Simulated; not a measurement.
# ZnS: random displacements

Aim: for ZnS, see what random moves of the atoms cost.

Computed with an electronic-structure code (DFT r2SCAN, scalar-relativistic, plane waves, PAW, unless a step's input says otherwise).

## (1) The starting structure

Symmetry: P6_3mc, No. 186, hexagonal system. The conventional cell has a = 3.811 Å, b = 3.811 Å, c = 6.234 Å, α = 90.00°, β = 90.00°, γ = 120.00°. Zn (site symmetry 3m) has 4 S at 2.31 to 2.40 Å in its first shell of neighbours. S (site symmetry 3m) has 4 Zn at 2.31 to 2.40 Å in its first shell of neighbours.

Coordinates:

```
Zn S
1.0
     3.81100    0.00000    0.00000
    -1.90550    3.30042    0.00000
     0.00000    0.00000    6.23400
Zn S
2 2
Cartesian
  0.0000 2.2003 0.0000
  1.9055 1.1001 3.1170
  0.0000 2.2003 2.4001
  1.9055 1.1001 5.5171
```

The cell is taken as given, not relaxed at this level.

## (2) Zero of energy

The reference gives a free energy of -8466.8668 eV, pressure 0.13 GPa, largest force 0.318 eV/Å and gap on the mesh 2.82 eV. It was computed beforehand with the settings of the runs below.

## (3) Next: random displacements

All atoms are moved at random with no net shift, in some cells together with a random strain.

## (4) rms move = 0.032 Å

File input.yaml:

```yaml
crystal:
  lattice:
    - [3.6348887959, -0.2111738029, -0.0965741314]
    - [-2.0003262759, 3.3122190801, -0.0625544781]
    - [-0.1579751581, -0.2093629949, 6.4825729705]
  atoms:
    - { symbol: Zn, position: [0.3285634672, 0.6631218114, -0.0016305061] }
    - { symbol: Zn, position: [0.6602480458, 0.3262685226, 0.5004242987] }
    - { symbol: S, position: [0.3365393215, 0.6791303832, 0.3867449885] }
    - { symbol: S, position: [0.6746491655, 0.3314792828, 0.8844612189] }
basis:
  ecutwfc: 500
kpoints:
  mp_grid: { grid: [6, 6, 4] }
hamiltonian:
  xc: r2scan
scf:
  occupations: { method: gaussian, width: 0.05 }
output:
  forces: true
  stress: true
  eigenvalues: true
```

On the command line:

```console
> dft run input.yaml --threads 2 --pin off --max-ram 5120MiB --backend cpu --events-out ev --progress --plain --runs-dir out
```

Standard output, shortened:

```text
Warning: RAYON_NUM_THREADS=2 ignored (pool sized by the plan → 2); use --threads N
[...]
Pseudopotentials: kind: paw
Pseudopotential: Zn, paw, valence charge 12, recommended cutoff 500 eV (meta_gga), Zn.paw
Pseudopotential: S, paw, valence charge 6, recommended cutoff 500 eV (meta_gga), S.paw
Functional definition: r2SCAN
[...]
Crystal: 4 atoms, lattice volume = 75.168 Å³
Basis set: ecut = 500 eV, 1901 PW (Γ), exchange–correlation on 108×120×192 points (64 copies of the dense FFT grid, shifted against one another)
Bands: 22, of which v1, the nominal top of the filled ones, is band 18 counted from 1 (17 counted from 0)
Symmetry: 1 space group operations
Space group: P1 (ITA 1), of the structure as read, at distance tolerance 4.2e-5 Å
k-points: 76 of 144 (time reversal used)
[...]
SCF iter   1: F=—  HF=-8466.149680 eV  |F-HF|=—  |Δ(HF+E_count)|=         —  Δρ=1.59e-2  dr2=9.46e-2  dr2_τ=2.01e-2  ethr=1.77e-3  ⟨swp⟩=6.6  Hψ=8731  notcnv=0
[...]
SCF iter   8: F=-8466.152719 eV  HF=-8466.152719 eV  |F-HF|=1.35e-8  |Δ(HF+E_count)|=   1.54e-7  Δρ=6.30e-6  dr2=2.36e-8  dr2_τ=5.25e-10  ethr=2.78e-10  ⟨swp⟩=3.0  Hψ=7595  notcnv=0
[...]
SCF converged after 8 iterations
Free energy (F): -8466.152719 eV
[...]
E sigma→0 (E₀):  -8466.152719 eV
Fermi energy:    7.692009 eV
[...]
--- Forces (eV/Å), atoms counted from 1 ---
  atom   1  Zn     2.34654574     1.10655883     1.19467732
  atom   2  Zn    -0.59680882     0.86187869     0.82432472
  atom   3  S      0.79376626    -0.88693793    -0.89139645
  atom   4  S     -2.54348451    -1.08147537    -1.12761372
[...]
--- Stress (GPa, compression-positive) ---
       13.604459      10.257345       3.228964
       10.257345      12.040355       4.058532
        3.228964       4.058532      -2.953074
  P = ⅓ Tr σ = 7.5639 GPa (75.639 kbar)
--- Band table (eV; the first three rows and the last of 76) ---
  k-point 0: bands = ["-7.9803", "-7.1491", "-0.8348", "-0.7075", "-0.6531", "-0.5911", "-0.5081", "-0.1685", "-0.0836", "0.0056", "0.0237", "0.0907", "0.7991", "5.3680", "5.7005", "5.9391", "6.0747", "6.4890", "8.8951", "10.1895", "12.4489", "12.7109"]
[...]
```

Run time: 18 s. Hardware: 2 threads of Intel Xeon Platinum 8259CL at 2.50GHz (Skylake/Cascade Lake), shared host; peak memory 0.59 GiB.

## (5) rms move = 0.262 Å

File input.yaml:

```yaml
crystal:
  lattice:
    - [3.7582201649, 0.0421050817, 0.0307553813]
    - [-1.8426460121, 3.3046191873, -0.021633683]
    - [0.0503093961, -0.011816628, 6.160496235]
  atoms:
    - { symbol: Zn, position: [0.3544732979, 0.6954530323, 0.0429018966] }
    - { symbol: Zn, position: [0.6298181287, 0.297065834, 0.5058117765] }
    - { symbol: S, position: [0.2958073573, 0.6495149386, 0.3286330651] }
    - { symbol: S, position: [0.7199012162, 0.3579661952, 0.8926532618] }
basis:
  ecutwfc: 500
kpoints:
  mp_grid: { grid: [6, 6, 4] }
hamiltonian:
  xc: r2scan
scf:
  occupations: { method: gaussian, width: 0.05 }
output:
  forces: true
  stress: true
  eigenvalues: true
```

On the command line:

```console
> dft run input.yaml --threads 2 --pin off --max-ram 5120MiB --backend cpu --events-out ev --progress --plain --runs-dir out
```

Standard output, shortened:

```text
Warning: RAYON_NUM_THREADS=2 ignored (pool sized by the plan → 2); use --threads N
[...]
[... 4 set-up lines as earlier in the session ...]
[...]
Crystal: 4 atoms, lattice volume = 76.983 Å³
Basis set: ecut = 500 eV, 1947 PW (Γ), exchange–correlation on 120×120×180 points (64 copies of the dense FFT grid, shifted against one another)
Bands: 22, of which v1, the nominal top of the filled ones, is band 18 counted from 1 (17 counted from 0)
[... 1 set-up line as earlier in the session ...]
Space group: P1 (ITA 1), of the structure as read, at distance tolerance 4.3e-5 Å
k-points: 76 of 144 (time reversal used)
[...]
SCF iter   1: F=—  HF=-8464.226469 eV  |F-HF|=—  |Δ(HF+E_count)|=         —  Δρ=1.49e-2  dr2=8.15e-2  dr2_τ=3.55e-2  ethr=1.77e-3  ⟨swp⟩=6.0  Hψ=8892  notcnv=0
[...]
SCF iter   8: F=-8464.234513 eV  HF=-8464.234513 eV  |F-HF|=2.72e-9  |Δ(HF+E_count)|=   3.41e-7  Δρ=8.25e-6  dr2=7.27e-8  dr2_τ=1.55e-9  ethr=2.78e-10  ⟨swp⟩=3.0  Hψ=7693  notcnv=0
[...]
SCF converged after 8 iterations
Free energy (F): -8464.234513 eV
[...]
E sigma→0 (E₀):  -8464.234513 eV
Fermi energy:    7.277341 eV
[...]
--- Forces (eV/Å), atoms counted from 1 ---
  atom   1  Zn     1.28522301     1.19367883   -12.49885352
  atom   2  Zn     0.03075327     0.19231477     0.08676657
  atom   3  S     -0.58588028    -0.99008028    14.01726082
  atom   4  S     -0.73008992    -0.39590622    -1.60516449
[...]
--- Stress (GPa, compression-positive) ---
       -0.197348       1.021786      -3.017880
        1.021786      -2.886583      -3.474264
       -3.017880      -3.474263      42.405916
  P = ⅓ Tr σ = 13.1073 GPa (131.073 kbar)
--- Band table (eV; the first three rows and the last of 76) ---
[... band rows left out ...]
[...]
```

Wall time 18 s (2 threads of Intel Xeon Platinum 8259CL at 2.50GHz (Skylake/Cascade Lake), shared host); peak memory 0.6 GiB.

## (6) At rms move = 0.082 Å

File input.yaml:

```yaml
crystal:
  lattice:
    - [3.8235045874, 0.0016190164, 0.0237524068]
    - [-1.9103501844, 3.2793737756, -0.0100399975]
    - [0.0388539888, 0.0034683166, 6.3474483395]
  atoms:
    - { symbol: Zn, position: [0.3266189616, 0.6612140453, -0.0144125281] }
    - { symbol: Zn, position: [0.6801665472, 0.3557677196, 0.4938368763] }
    - { symbol: S, position: [0.331312996, 0.6570954834, 0.398884436] }
    - { symbol: S, position: [0.6619014953, 0.3259227517, 0.8916912158] }
basis:
  ecutwfc: 500
kpoints:
  mp_grid: { grid: [6, 6, 4] }
hamiltonian:
  xc: r2scan
scf:
  occupations: { method: gaussian, width: 0.05 }
output:
  forces: true
  stress: true
  eigenvalues: true
```

On the command line:

```console
> dft run input.yaml --threads 2 --pin off --max-ram 5120MiB --backend cpu --events-out ev --progress --plain --runs-dir out
```

Standard output, shortened:

```text
Warning: RAYON_NUM_THREADS=2 ignored (pool sized by the plan → 2); use --threads N
[...]
[... 4 set-up lines as earlier in the session ...]
[...]
Crystal: 4 atoms, lattice volume = 79.605 Å³
Basis set: ecut = 500 eV, 2005 PW (Γ), exchange–correlation on 120×120×192 points (64 copies of the dense FFT grid, shifted against one another)
Bands: 22, of which v1, the nominal top of the filled ones, is band 18 counted from 1 (17 counted from 0)
[... 2 set-up lines as earlier in the session ...]
k-points: 76 of 144 (time reversal used)
[...]
SCF iter   1: F=—  HF=-8466.658437 eV  |F-HF|=—  |Δ(HF+E_count)|=         —  Δρ=1.53e-2  dr2=9.11e-2  dr2_τ=1.42e-2  ethr=1.77e-3  ⟨swp⟩=6.4  Hψ=8311  notcnv=0
[...]
SCF iter   8: F=-8466.655221 eV  HF=-8466.655221 eV  |F-HF|=6.73e-9  |Δ(HF+E_count)|=   4.12e-7  Δρ=6.81e-6  dr2=3.24e-8  dr2_τ=6.83e-10  ethr=2.78e-10  ⟨swp⟩=5.5  Hψ=7762  notcnv=0
[...]
SCF converged after 8 iterations
Free energy (F): -8466.655221 eV
[...]
E sigma→0 (E₀):  -8466.655221 eV
Fermi energy:    6.819464 eV
[...]
--- Forces (eV/Å), atoms counted from 1 ---
  atom   1  Zn     0.04130420    -0.14307818     0.78129542
  atom   2  Zn    -0.04669565    -0.69116953     0.62087223
  atom   3  S      0.02569894     0.65879961    -0.89023000
  atom   4  S     -0.02030656     0.17544950    -0.51198878
[...]
--- Stress (GPa, compression-positive) ---
        3.427107       0.073731      -0.340144
        0.073731       1.993355      -0.759364
       -0.340144      -0.759364      -3.529956
  P = ⅓ Tr σ = 0.6302 GPa (6.302 kbar)
--- Band table (eV; the first three rows and the last of 76) ---
[... band rows left out ...]
[...]
```

Run time: 19 s. Hardware: 2 threads of Intel Xeon Platinum 8259CL at 2.50GHz (Skylake/Cascade Lake), shared host; peak memory 0.62 GiB.

## (7) rms move = 0.462 Å

File input.yaml:

```yaml
crystal:
  lattice:
    - [3.7849597391, -0.0006808384, 0.0316244809]
    - [-1.8930694929, 3.2496590134, -0.0200096826]
    - [0.0517310618, -0.0079283365, 6.2854341202]
  atoms:
    - { symbol: Zn, position: [0.4514914092, 0.6334871328, 0.015901121] }
    - { symbol: Zn, position: [0.5851839816, 0.292752683, 0.4628802655] }
    - { symbol: S, position: [0.1976481519, 0.6903675613, 0.3891664065] }
    - { symbol: S, position: [0.7656764572, 0.3833926229, 0.9020522069] }
basis:
  ecutwfc: 500
kpoints:
  mp_grid: { grid: [6, 6, 4] }
hamiltonian:
  xc: r2scan
scf:
  occupations: { method: gaussian, width: 0.05 }
output:
  forces: true
  stress: true
  eigenvalues: true
  write_density: true
  write_potential: true
  elf: true
  volumetric_format: npy
```

On the command line:

```console
> dft run input.yaml --threads 2 --pin off --max-ram 5120MiB --backend cpu --events-out ev --progress --plain --runs-dir out
```

Standard output, shortened:

```text
[...]
SCF converged after 8 iterations
Free energy (F): -8464.969172 eV
[...]
E sigma→0 (E₀):  -8464.969172 eV
Fermi energy:    7.323460 eV
[...]
--- Forces (eV/Å), atoms counted from 1 ---
  atom   1  Zn    -4.11178656     2.23513641     1.07814303
  atom   2  Zn    -1.44335629     1.55634255     1.76814871
  atom   3  S      2.31191834    -1.38120173    -1.20165790
  atom   4  S      3.24321971    -2.41028133    -1.64466763
[...]
--- Stress (GPa, compression-positive) ---
       13.435820       1.920719      -5.927858
        1.920719      14.712739       4.333854
       -5.927859       4.333855       1.789319
  P = ⅓ Tr σ = 9.9793 GPa (99.793 kbar)
--- Band table (eV; the first three rows and the last of 76) ---
  k-point 0: bands = ["-8.5235", "-7.1612", "-1.8571", "-1.5408", "-1.1013", "-1.0563", "-1.0231", "-0.9202", "-0.7816", "-0.5415", "-0.3551", "-0.3083", "1.0418", "4.1294", "5.0919", "5.3378", "6.0228", "6.2228", "8.4241", "9.7238", "11.9806", "12.6132"]
[...]
```

Wall time 23 s (2 threads of Intel Xeon Platinum 8259CL at 2.50GHz (Skylake/Cascade Lake), shared host); peak memory 0.64 GiB.

Density in a lattice plane of the grid's cell (edges 3.79 and 6.29 Å, at 0.293 of the third edge), which holds Zn.

Values in e/Å³, 12 rows by 8 columns:
```
 0.39  0.14  0.13  0.26  0.72  1.04  0.75  0.98
 0.28  0.09  0.06  0.15  0.52  1.06  1.07  0.81
 0.11  0.04  0.03  0.07  0.21  0.45  0.53  0.31
 0.04  0.02  0.03  0.06  0.13  0.19  0.17  0.10
 0.06  0.05  0.06  0.18  0.64  0.83  0.31  0.11
 0.14  0.11  0.14  0.63  9.57 17.66  1.51  0.26
 0.21  0.17  0.17  0.56  7.32 14.04  1.39  0.32
 0.17  0.14  0.11  0.18  0.49  0.63  0.32  0.20
 0.08  0.07  0.06  0.06  0.09  0.10  0.08  0.08
 0.05  0.06  0.06  0.07  0.07  0.07  0.07  0.06
 0.11  0.10  0.14  0.16  0.20  0.28  0.29  0.20
 0.27  0.15  0.20  0.27  0.52  0.94  1.00  0.68
```
Columns run along the first of these edges and rows up along the second, over one cell in 8 and 12 even steps from the bottom left corner. Atoms in the plane (fractional): Zn at (0.59, 0.46).

ELF in the same plane.

Values, 12 rows by 8 columns:
```
0.75 0.24 0.15 0.43 0.77 0.54 0.31 0.76
0.69 0.20 0.09 0.42 0.77 0.80 0.71 0.81
0.45 0.06 0.03 0.26 0.68 0.86 0.88 0.78
0.06 0.02 0.03 0.09 0.16 0.25 0.32 0.22
0.12 0.11 0.10 0.13 0.14 0.14 0.14 0.12
0.40 0.34 0.16 0.15 0.01 0.00 0.12 0.21
0.52 0.45 0.20 0.15 0.03 0.00 0.13 0.29
0.46 0.39 0.19 0.13 0.18 0.18 0.18 0.33
0.21 0.20 0.10 0.07 0.08 0.09 0.09 0.13
0.06 0.08 0.09 0.10 0.11 0.12 0.10 0.06
0.25 0.12 0.16 0.22 0.48 0.67 0.68 0.55
0.63 0.17 0.17 0.31 0.73 0.82 0.80 0.83
```
Columns run along the first of these edges and rows up along the second, over one cell in 8 and 12 even steps from the bottom left corner. Atoms in the plane (fractional): Zn at (0.59, 0.46).

Both are smooth fields of the valence electrons: close to the nuclei they are not physical.

Maxima of ELF outside the ion cores: 0.90 in the shell around S, 0.8 Å from S; 0.90 on the S–Zn line, 0.9 Å from S.

(Continued in part 2 of 2.)
